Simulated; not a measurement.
# GeH4O (singlet): correlated methods under varied settings at distance Ge1–O2 = 2.188 Å

Aim: run GeH4O (singlet) at one geometry under a spread of methods and options, and see what each costs and gives.

Computed with an electronic-structure code, Gaussian basis. Level: the settings change from run to run.

22 further runs of the same task are left out: 1 for a known fault of the program, 2 for a mislabelled method, 13 that didn't finish, 6 set aside as unsound or not needed.

## Step 1: The system

The geometry derives from a PBE0/def2-TZVP stationary point (not a proven minimum). One bond is set to the value named and the two fragments are kept rigid. No spin-orbit coupling is included. The filled d shell of Ge may be among the frozen orbitals whatever the setting's name suggests; the logs give the count.

6 atoms, charge 0, spin multiplicity 1.

Atoms are counted from 1 here; the program's logs count them from 0.

Bond lengths: Ge1–O2 2.188 Å, Ge1–H3 1.541 Å, Ge1–H4 1.531 Å, Ge1–H5 1.541 Å, O2–H6 0.959 Å. Angles: O2–Ge1–H3 109.9°, O2–Ge1–H4 104.3°, O2–Ge1–H5 109.9°, H3–Ge1–H4 111.4°, H3–Ge1–H5 109.7°, H4–Ge1–H5 111.4°, Ge1–O2–H6 112.7°.

## Step 2: CISD/STO-3G

Contents of in.yaml:

```yaml
crystal:
  periodic: [false, false, false]
  atoms:
    - {symbol: Ge, position_ang: [0.000000, -0.016552, 0.389775]}
    - {symbol: O, position_ang: [0.000000, 0.127019, -1.793510]}
    - {symbol: H, position_ang: [1.259685, -0.765019, 0.867197]}
    - {symbol: H, position_ang: [0.000000, 1.438807, 0.864649]}
    - {symbol: H, position_ang: [-1.259685, -0.765019, 0.867197]}
    - {symbol: H, position_ang: [0.000000, -0.732096, -2.220217]}
basis:
  gaussian: {orbitals: STO-3G}
correlation: {active_space: {ras: {orbitals: [22, 0, 5], electrons: 44, max_holes: 2, max_particles: 2}, fixed_orbitals: true}}
```

Launch:

```
$ dft run in.yaml --threads 1 --pin off --events-out ev --progress --plain --max-ram 2393MiB
```

What it wrote:

```text
Functional definition: HF
  name "HF"
  cite "Fock, Z. Phys. 61, 126 (1930) doi:10.1007/BF01340294"
  parent pbe
  exchange = exact_x
  correlation = 0
301 factors; integrals over basis functions are off by at most 2.7e-5 eV
mean field evaluation 1: about -57898.8807 eV, gradient 2.5e1 eV
mean field evaluation 2: about -57898.9013 eV, gradient 2.5e1 eV
mean field evaluation 4: about -57901.7896 eV, gradient 1.2e0 eV
mean field evaluation 8: about -57901.7974 eV, gradient 1.2e-5 eV
mean field -57901.79743162 eV, -2127.8518083642 hartree, gradient 1.1e-6 eV, S^2 0.000000; 0 other end points of the search recorded, 0 dependent functions left out
reference -57901.79743162 eV, -2127.8518083642 hartree; 22, 22 occupied and 5, 5 virtual orbitals, 301 factors
state -57905.01056361 eV, -2127.9698887869 hartree
Total energy: -57905.01056361 eV, -2127.9698887869 hartree
```

It took 0.51 s on 1 thread of Arm Neoverse V1, shared host.

From the report: 9,029 determinants.

## Step 3: HF/cc-pVDZ

Changes to in.yaml since step 2:

```diff
@@ -10,3 +10,5 @@
 basis:
-  gaussian: {orbitals: STO-3G}
-correlation: {active_space: {ras: {orbitals: [22, 0, 5], electrons: 44, max_holes: 2, max_particles: 2}, fixed_orbitals: true}}
+  gaussian: {orbitals: cc-pVDZ}
+magnetization: {spin_polarized: false}
+hamiltonian: {xc: hf}
+output: {orbitals: {seedname: orbitals}}
```

The command is unchanged.

What it wrote:

```text
Functional definition: HF
  name "HF"
  cite "Fock, Z. Phys. 61, 126 (1930) doi:10.1007/BF01340294"
  parent pbe
  exchange = exact_x
  correlation = 0
626 factors; integrals over basis functions are off by at most 1.5e-3 eV
mean field evaluation 1: about -58569.0016 eV, gradient 3.7e1 eV
mean field evaluation 2: about -58569.0038 eV, gradient 3.7e1 eV
mean field evaluation 4: about -58572.1151 eV, gradient 2.2e0 eV
mean field evaluation 8: about -58572.1416 eV, gradient 1.9e-1 eV
mean field -58572.14197052 eV, -2152.4865157927 hartree, gradient 1.7e-5 eV, S^2 0.000000; 0 other end points of the search recorded, 0 dependent functions left out
reference -58572.14197052 eV, -2152.4865157927 hartree; 22, 22 occupied and 39, 39 virtual orbitals, 626 factors
Total energy: -58572.14197052 eV, -2152.4865157927 hartree
```

It took 0.63 s on 1 thread of Arm Neoverse V1, shared host.

## Step 4: BCCD on RHF/6-31G*

Changes to in.yaml since step 3:

```diff
@@ -10,5 +10,5 @@
 basis:
-  gaussian: {orbitals: cc-pVDZ}
+  gaussian: {orbitals: "6-31G*", fitting: {mean_field: def2-universal-jkfit}}
 magnetization: {spin_polarized: false}
-hamiltonian: {xc: hf}
-output: {orbitals: {seedname: orbitals}}
+correlation: {method: bccd, electrons: valence}
+output: {forces: true}
```

Launched as before.

What it wrote:

```text
Functional definition: HF
  name "HF"
  cite "Fock, Z. Phys. 61, 126 (1930) doi:10.1007/BF01340294"
  parent pbe
  exchange = exact_x
  correlation = 0
415 factors; integrals over basis functions are off by at most 8.2e-2 eV
mean field evaluation 1: about -58561.6230 eV, gradient 3.8e1 eV
mean field evaluation 2: about -58563.0188 eV, gradient 3.1e1 eV
mean field evaluation 4: about -58564.7089 eV, gradient 6.2e-1 eV
mean field evaluation 8: about -58561.6233 eV, gradient 3.8e1 eV
mean field -58564.71078486 eV, -2152.2134247568 hartree, gradient 9.1e-7 eV, S^2 0.000000; 0 other end points of the search recorded, 0 dependent functions left out
10 core orbitals not correlated: weight in the atoms' cores, before any rotation towards them, 1.000 or more for the frozen orbitals, at most 0.000 for the correlated occupied ones
reference -58564.71078486 eV, -2152.2134247568 hartree; 12, 12 occupied and 36, 36 virtual orbitals, 415 factors
second order -12.12223853 eV of doubles, -0.00000000 eV of singles
cycle   1  -11.81050195 eV  change    3.1e-1 eV  update   9.9e-2
cycle   2  -12.21088649 eV  change   -4.0e-1 eV  update   3.6e-2
cycle   3  -12.32954108 eV  change   -1.2e-1 eV  update   2.1e-2
cycle   4  -12.31022690 eV  change    1.9e-2 eV  update   5.4e-3
cycle   5  -12.30826628 eV  change    2.0e-3 eV  update   2.6e-3
cycle   6  -12.30912980 eV  change   -8.6e-4 eV  update   9.9e-4
cycle   7  -12.30917271 eV  change   -4.3e-5 eV  update   3.9e-4
cycle   8  -12.30887255 eV  change    3.0e-4 eV  update   1.0e-4
cycle   9  -12.30894067 eV  change   -6.8e-5 eV  update   4.6e-5
cycle  10  -12.30898311 eV  change   -4.2e-5 eV  update   1.3e-5
cycle  11  -12.30897346 eV  change    9.7e-6 eV  update   5.2e-6
the calculation of the forces begins
Total energy: -58577.01975832 eV, -2152.6657711881 hartree
Atom 0 at     0.000000    -0.016552     0.389775 Å, force    -0.000000    -0.163752    -3.728985 eV/Å
Atom 1 at     0.000000     0.127019    -1.793510 Å, force     0.000000     0.950953     3.877132 eV/Å
Atom 2 at     1.259685    -0.765019     0.867197 Å, force     0.166569    -0.062145    -0.090206 eV/Å
Atom 3 at     0.000000     1.438807     0.864649 Å, force    -0.000000     0.249356    -0.140360 eV/Å
Atom 4 at    -1.259685    -0.765019     0.867197 Å, force    -0.166569    -0.062145    -0.090206 eV/Å
Atom 5 at     0.000000    -0.732096    -2.220217 Å, force     0.000000    -0.912266     0.172626 eV/Å
Dipole moment:     0.000000    -0.313795     0.443830 e Å
```

Run time: 3 s. Hardware: 1 thread of Arm Neoverse V1, shared host.

From the report: correlation -12.3090 eV; largest double amplitude 0.07.

## Step 5: MP2 on RHF/def2-SVP

Changes to in.yaml since step 4:

```diff
@@ -10,5 +10,4 @@
 basis:
-  gaussian: {orbitals: "6-31G*", fitting: {mean_field: def2-universal-jkfit}}
+  gaussian: {orbitals: def2-SVP}
 magnetization: {spin_polarized: false}
-correlation: {method: bccd, electrons: valence}
-output: {forces: true}
+correlation: {method: mp2, electrons: valence}
```

Same command.

What it wrote:

```text
Functional definition: HF
  name "HF"
  cite "Fock, Z. Phys. 61, 126 (1930) doi:10.1007/BF01340294"
  parent pbe
  exchange = exact_x
  correlation = 0
647 factors; integrals over basis functions are off by at most 1.4e-3 eV
mean field evaluation 1: about -58560.8808 eV, gradient 3.8e1 eV
mean field evaluation 2: about -58560.8820 eV, gradient 3.8e1 eV
mean field evaluation 4: about -58564.0451 eV, gradient 2.2e0 eV
mean field evaluation 8: about -58564.0709 eV, gradient 1.9e-1 eV
mean field -58564.07126337 eV, -2152.1899227756 hartree, gradient 2.3e-6 eV, S^2 0.000000; 0 other end points of the search recorded, 0 dependent functions left out
10 core orbitals not correlated: weight in the atoms' cores, before any rotation towards them, 1.000 or more for the frozen orbitals, at most 0.000 for the correlated occupied ones
reference -58564.07126337 eV, -2152.1899227756 hartree; 12, 12 occupied and 44, 44 virtual orbitals, 647 factors
second order -11.87016419 eV of doubles, -0.00000000 eV of singles
Total energy: -58575.94142755 eV, -2152.6261432635 hartree
```

Wall time 0.63 s (1 thread of Arm Neoverse V1, shared host).

## Step 6: MP2 on RHF/cc-pVDZ

Changes to in.yaml since step 5:

```diff
@@ -10,3 +10,3 @@
 basis:
-  gaussian: {orbitals: def2-SVP}
+  gaussian: {orbitals: cc-pVDZ}
 magnetization: {spin_polarized: false}
```

Same command.

What it wrote:

```text
Functional definition: HF
  name "HF"
  cite "Fock, Z. Phys. 61, 126 (1930) doi:10.1007/BF01340294"
  parent pbe
  exchange = exact_x
  correlation = 0
626 factors; integrals over basis functions are off by at most 1.5e-3 eV
mean field evaluation 1: about -58569.0016 eV, gradient 3.7e1 eV
mean field evaluation 2: about -58569.0038 eV, gradient 3.7e1 eV
mean field evaluation 4: about -58572.1151 eV, gradient 2.2e0 eV
mean field evaluation 8: about -58572.1416 eV, gradient 1.9e-1 eV
mean field -58572.14197052 eV, -2152.4865157927 hartree, gradient 1.5e-6 eV, S^2 0.000000; 0 other end points of the search recorded, 0 dependent functions left out
10 core orbitals not correlated: weight in the atoms' cores, before any rotation towards them, 1.000 or more for the frozen orbitals, at most 0.000 for the correlated occupied ones
reference -58572.14197052 eV, -2152.4865157927 hartree; 12, 12 occupied and 39, 39 virtual orbitals, 626 factors
second order -8.77786042 eV of doubles, -0.00000000 eV of singles
Total energy: -58580.91983094 eV, -2152.8090962133 hartree
```

Wall time 0.75 s (1 thread of Arm Neoverse V1, shared host).

## Step 7: CCSD(T) on RHF/STO-3G

Changes to in.yaml since step 6:

```diff
@@ -10,4 +10,5 @@
 basis:
-  gaussian: {orbitals: cc-pVDZ}
+  gaussian: {orbitals: STO-3G}
 magnetization: {spin_polarized: false}
-correlation: {method: mp2, electrons: valence}
+correlation: {method: ccsd_t, electrons: all}
+scf: {lower_state_search: off}
```

Launched as before.

What it wrote:

```text
Functional definition: HF
  name "HF"
  cite "Fock, Z. Phys. 61, 126 (1930) doi:10.1007/BF01340294"
  parent pbe
  exchange = exact_x
  correlation = 0
these checks for a lower state are left out or cut short: stability, starts, cluster_reference, orbital_swaps, neighbouring_geometries, increment
301 factors; integrals over basis functions are off by at most 2.7e-5 eV
mean field evaluation 1: about -57898.8807 eV, gradient 2.5e1 eV
mean field evaluation 2: about -57898.9013 eV, gradient 2.5e1 eV
mean field evaluation 4: about -57901.7896 eV, gradient 1.2e0 eV
mean field evaluation 8: about -57901.7974 eV, gradient 1.2e-5 eV
mean field -57901.79743162 eV, -2127.8518083642 hartree, gradient 1.1e-6 eV, S^2 0.000000; 0 other end points of the search recorded, 0 dependent functions left out
reference -57901.79743162 eV, -2127.8518083642 hartree; 22, 22 occupied and 5, 5 virtual orbitals, 301 factors
second order -2.41566731 eV of doubles, -0.00000000 eV of singles
cycle   1  -3.02218293 eV  change   -6.1e-1 eV  update   7.9e-2
cycle   2  -3.38316563 eV  change   -3.6e-1 eV  update   3.4e-2
cycle   3  -3.42070206 eV  change   -3.8e-2 eV  update   1.0e-2
cycle   4  -3.42485824 eV  change   -4.2e-3 eV  update   4.6e-3
cycle   5  -3.42489612 eV  change   -3.8e-5 eV  update   1.4e-3
cycle   6  -3.42475733 eV  change    1.4e-4 eV  update   4.8e-4
cycle   7  -3.42464039 eV  change    1.2e-4 eV  update   1.5e-4
cycle   8  -3.42470149 eV  change   -6.1e-5 eV  update   4.4e-5
cycle   9  -3.42472972 eV  change   -2.8e-5 eV  update   1.4e-5
perturbative correction -0.04288468 eV, -0.0015759830 hartree
Total energy: -57905.26504602 eV, -2127.9792408431 hartree
Checks for a lower state left out: stability, starts, cluster_reference, orbital_swaps, neighbouring_geometries, increment
```

Wall time 0.3 s (1 thread of Arm Neoverse V1, shared host).

From the report: correlation -3.4676 eV; T1 0.008; largest double amplitude 0.20.

## Step 8: MP2 on RHF/cc-pVDZ

Changes to in.yaml since step 7:

```diff
@@ -10,5 +10,4 @@
 basis:
-  gaussian: {orbitals: STO-3G}
+  gaussian: {orbitals: cc-pVDZ}
 magnetization: {spin_polarized: false}
-correlation: {method: ccsd_t, electrons: all}
-scf: {lower_state_search: off}
+correlation: {method: mp2, electrons: outside_noble_gas}
```

Same command.

What it wrote:

```text
Functional definition: HF
  name "HF"
  cite "Fock, Z. Phys. 61, 126 (1930) doi:10.1007/BF01340294"
  parent pbe
  exchange = exact_x
  correlation = 0
626 factors; integrals over basis functions are off by at most 1.5e-3 eV
mean field evaluation 1: about -58569.0016 eV, gradient 3.7e1 eV
mean field evaluation 2: about -58569.0038 eV, gradient 3.7e1 eV
mean field evaluation 4: about -58572.1151 eV, gradient 2.2e0 eV
mean field evaluation 8: about -58572.1416 eV, gradient 1.9e-1 eV
mean field -58572.14197052 eV, -2152.4865157927 hartree, gradient 1.5e-6 eV, S^2 0.000000; 0 other end points of the search recorded, 0 dependent functions left out
15 core orbitals not correlated: weight in the atoms' cores, before any rotation towards them, 0.999 or more for the frozen orbitals, at most 0.000 for the correlated occupied ones
reference -58572.14197052 eV, -2152.4865157927 hartree; 7, 7 occupied and 39, 39 virtual orbitals, 626 factors
second order -8.25848650 eV of doubles, -0.00000000 eV of singles
Total energy: -58580.40045702 eV, -2152.7900095739 hartree
```

It took 0.75 s on 1 thread of Arm Neoverse V1, shared host.

## Step 9: CCSD(T) on UHF/STO-3G

Changes to in.yaml since step 8:

```diff
@@ -10,4 +10,5 @@
 basis:
-  gaussian: {orbitals: cc-pVDZ}
-magnetization: {spin_polarized: false}
-correlation: {method: mp2, electrons: outside_noble_gas}
+  gaussian: {orbitals: STO-3G}
+magnetization: {spin_polarized: true, initial_magnetization: 0}
+correlation: {method: ccsd_t, electrons: outside_noble_gas}
+accuracy: high
```

Same command.

What it wrote:

```text
Functional definition: HF
  name "HF"
  cite "Fock, Z. Phys. 61, 126 (1930) doi:10.1007/BF01340294"
  parent pbe
  exchange = exact_x
  correlation = 0
401 factors; integrals over basis functions are off by at most 3.5e-8 eV
mean field evaluation 1: about -57898.8721 eV, gradient 1.8e1 eV
mean field evaluation 2: about -57898.9000 eV, gradient 1.8e1 eV
mean field evaluation 4: about -57901.7906 eV, gradient 8.8e-1 eV
mean field evaluation 8: about -57901.7976 eV, gradient 8.1e-6 eV
mean field evaluation 16: about -57901.8360 eV, gradient 4.7e-3 eV
mean field evaluation 32: about -57901.7976 eV, gradient 2.2e-3 eV
mean field evaluation 64: about -57901.8306 eV, gradient 1.6e-1 eV
mean field evaluation 96: about -57899.0402 eV, gradient 1.3e-2 eV
mean field evaluation 128: about -57901.8238 eV, gradient 1.8e-2 eV
mean field evaluation 160: about -57895.1039 eV, gradient 7.8e0 eV
mean field -57901.83352986 eV, -2127.8531349498 hartree, gradient 1.6e-8 eV, S^2 0.175921; 7 other end points of the search recorded, 0 dependent functions left out
determinant -57901.83352986 eV, -2127.8531349498 hartree, with singles and doubles -57905.13194656 eV, -2127.9743495281 hartree
determinant -57899.01696418 eV, -2127.7496280704 hartree, with singles and doubles -57901.17638549 eV, -2127.8289853398 hartree
determinant -57901.79755452 eV, -2127.8518128808 hartree, with singles and doubles -57905.13534980 eV, -2127.9744745949 hartree
determinant -57901.83352986 eV, -2127.8531349498 hartree, with singles and doubles -57905.13396006 eV, -2127.9744235228 hartree
determinant -57901.79755452 eV, -2127.8518128808 hartree, with singles and doubles -57905.13528817 eV, -2127.9744723299 hartree
mean field evaluation 192: about -57901.7976 eV, gradient 1.0e-7 eV
15 core orbitals not correlated, not the lowest: weight in the atoms' cores, before any rotation towards them, 0.733 or more for the frozen orbitals, at most 0.258 for the correlated occupied ones
reference -57901.79755452 eV, -2127.8518128808 hartree; 7, 7 occupied and 5, 5 virtual orbitals, 401 factors
second order -2.32659277 eV of doubles, -0.00000000 eV of singles
cycle   1  -3.33773451 eV  change   -8.6e-7 eV  update   5.0e-7
cycle   2  -3.33773475 eV  change   -2.4e-7 eV  update   2.3e-7
cycle   3  -3.33773482 eV  change   -7.2e-8 eV  update   1.1e-7
cycle   4  -3.33773474 eV  change    8.8e-8 eV  update   3.6e-8
cycle   5  -3.33773472 eV  change    1.8e-8 eV  update   1.9e-8
cycle   6  -3.33773403 eV  change    6.9e-7 eV  update   1.2e-7
cycle   7  -3.33773383 eV  change    2.0e-7 eV  update   4.7e-8
cycle   8  -3.33773376 eV  change    7.5e-8 eV  update   1.7e-8
cycle   9  -3.33773375 eV  change    5.2e-9 eV  update   6.3e-9
cycle  10  -3.33773375 eV  change   4.3e-10 eV  update   2.3e-9
cycle  11  -3.33773375 eV  change    1.4e-9 eV  update  8.8e-10
perturbative correction -0.03774378 eV, -0.0013870585 hartree
Total energy: -57905.17303206 eV, -2127.9758593922 hartree
```

Wall time 1.3 s (1 thread of Arm Neoverse V1, shared host).

From the report: ⟨S²⟩ of the determinant 0.000 (pure singlet: 0.00); correlation -3.3755 eV; T1 0.014; largest double amplitude 0.20.

## Step 10: BCCD(T) on RHF/cc-pVDZ

Changes to in.yaml since step 9:

```diff
@@ -10,5 +10,5 @@
 basis:
-  gaussian: {orbitals: STO-3G}
-magnetization: {spin_polarized: true, initial_magnetization: 0}
-correlation: {method: ccsd_t, electrons: outside_noble_gas}
-accuracy: high
+  gaussian: {orbitals: cc-pVDZ}
+magnetization: {spin_polarized: false}
+correlation: {method: bccd_t, electrons: outside_noble_gas}
+scf: {omitted_lower_state_checks: [cluster_reference]}
```

The command is unchanged.

What it wrote:

```text
Functional definition: HF
  name "HF"
  cite "Fock, Z. Phys. 61, 126 (1930) doi:10.1007/BF01340294"
  parent pbe
  exchange = exact_x
  correlation = 0
these checks for a lower state are left out or cut short: cluster_reference
626 factors; integrals over basis functions are off by at most 1.5e-3 eV
mean field evaluation 1: about -58569.0016 eV, gradient 3.7e1 eV
mean field evaluation 2: about -58569.0038 eV, gradient 3.7e1 eV
mean field evaluation 4: about -58572.1151 eV, gradient 2.2e0 eV
mean field evaluation 8: about -58572.1416 eV, gradient 1.9e-1 eV
mean field -58572.14197052 eV, -2152.4865157927 hartree, gradient 1.5e-6 eV, S^2 0.000000; 0 other end points of the search recorded, 0 dependent functions left out
15 core orbitals not correlated: weight in the atoms' cores, before any rotation towards them, 0.999 or more for the frozen orbitals, at most 0.000 for the correlated occupied ones
reference -58572.14197052 eV, -2152.4865157927 hartree; 7, 7 occupied and 39, 39 virtual orbitals, 626 factors
second order -8.25848650 eV of doubles, -0.00000000 eV of singles
cycle   1  -8.61360802 eV  change   -3.6e-1 eV  update   8.8e-2
cycle   2  -8.88193070 eV  change   -2.7e-1 eV  update   3.2e-2
cycle   3  -8.98658406 eV  change   -1.0e-1 eV  update   2.0e-2
cycle   4  -8.98050099 eV  change    6.1e-3 eV  update   5.0e-3
cycle   5  -8.97782079 eV  change    2.7e-3 eV  update   2.2e-3
cycle   6  -8.97829555 eV  change   -4.7e-4 eV  update   7.9e-4
cycle   7  -8.97806522 eV  change    2.3e-4 eV  update   3.0e-4
cycle   8  -8.97798064 eV  change    8.5e-5 eV  update   9.5e-5
cycle   9  -8.97802677 eV  change   -4.6e-5 eV  update   4.1e-5
cycle  10  -8.97803537 eV  change   -8.6e-6 eV  update   1.3e-5
perturbative correction -0.23805335 eV, -0.0087482994 hartree
Total energy: -58581.35805924 eV, -2152.8252008063 hartree
Checks for a lower state left out: cluster_reference
```

Wall time 2 s (1 thread of Arm Neoverse V1, shared host).

From the report: correlation -9.2161 eV; largest double amplitude 0.08.

## Step 11: All runs side by side

Where basis and cores are those of an earlier RCCSDT(Q)/cc-pVDZ run (-58581.4101 eV), and the state is the same kind, the miss against it is given.

| level | correlated | functions | energy (eV) | from RCCSDT(Q) (meV) | time |
| --- | --- | --- | --- | --- | --- |
| CISD/STO-3G | all | 27 | -57905.0106 |  | 0.51 s |
| HF/cc-pVDZ |  | 61 | -58572.1420 | 9268.1 | 0.63 s |
| BCCD on RHF/6-31G* | valence | 58 | -58577.0198 |  | 3 s |
| MP2 on RHF/def2-SVP | valence | 66 | -58575.9414 |  | 0.63 s |
| MP2 on RHF/cc-pVDZ | valence | 61 | -58580.9198 |  | 0.75 s |
| CCSD(T) on RHF/STO-3G | all | 27 | -57905.2650 |  | 0.3 s |
| MP2 on RHF/cc-pVDZ | outside noble gas | 61 | -58580.4005 | 1009.6 | 0.75 s |
| CCSD(T) on UHF/STO-3G | outside noble gas | 27 | -57905.1730 |  | 1.3 s |
| BCCD(T) on RHF/cc-pVDZ | outside noble gas | 61 | -58581.3581 | 52.0 | 2 s |

## Step 12: Outcome

| quantity | value |
| --- | --- |
| runs | 9 |
| quickest | CCSD(T) on RHF/STO-3G, 0.3 s |
| slowest | BCCD on RHF/6-31G*, 3 s |

Total energies in different bases, with other cores or another treatment of relativity can't be set against each other. BCCD on RHF/6-31G* took 10 times as long as CCSD(T) on RHF/STO-3G; the jobs differ in more than the method. Among the correlated runs with a miss given, it spans +52 to +1010 meV. Hartree-Fock, CASSCF and CASCI lack dynamic correlation by design.
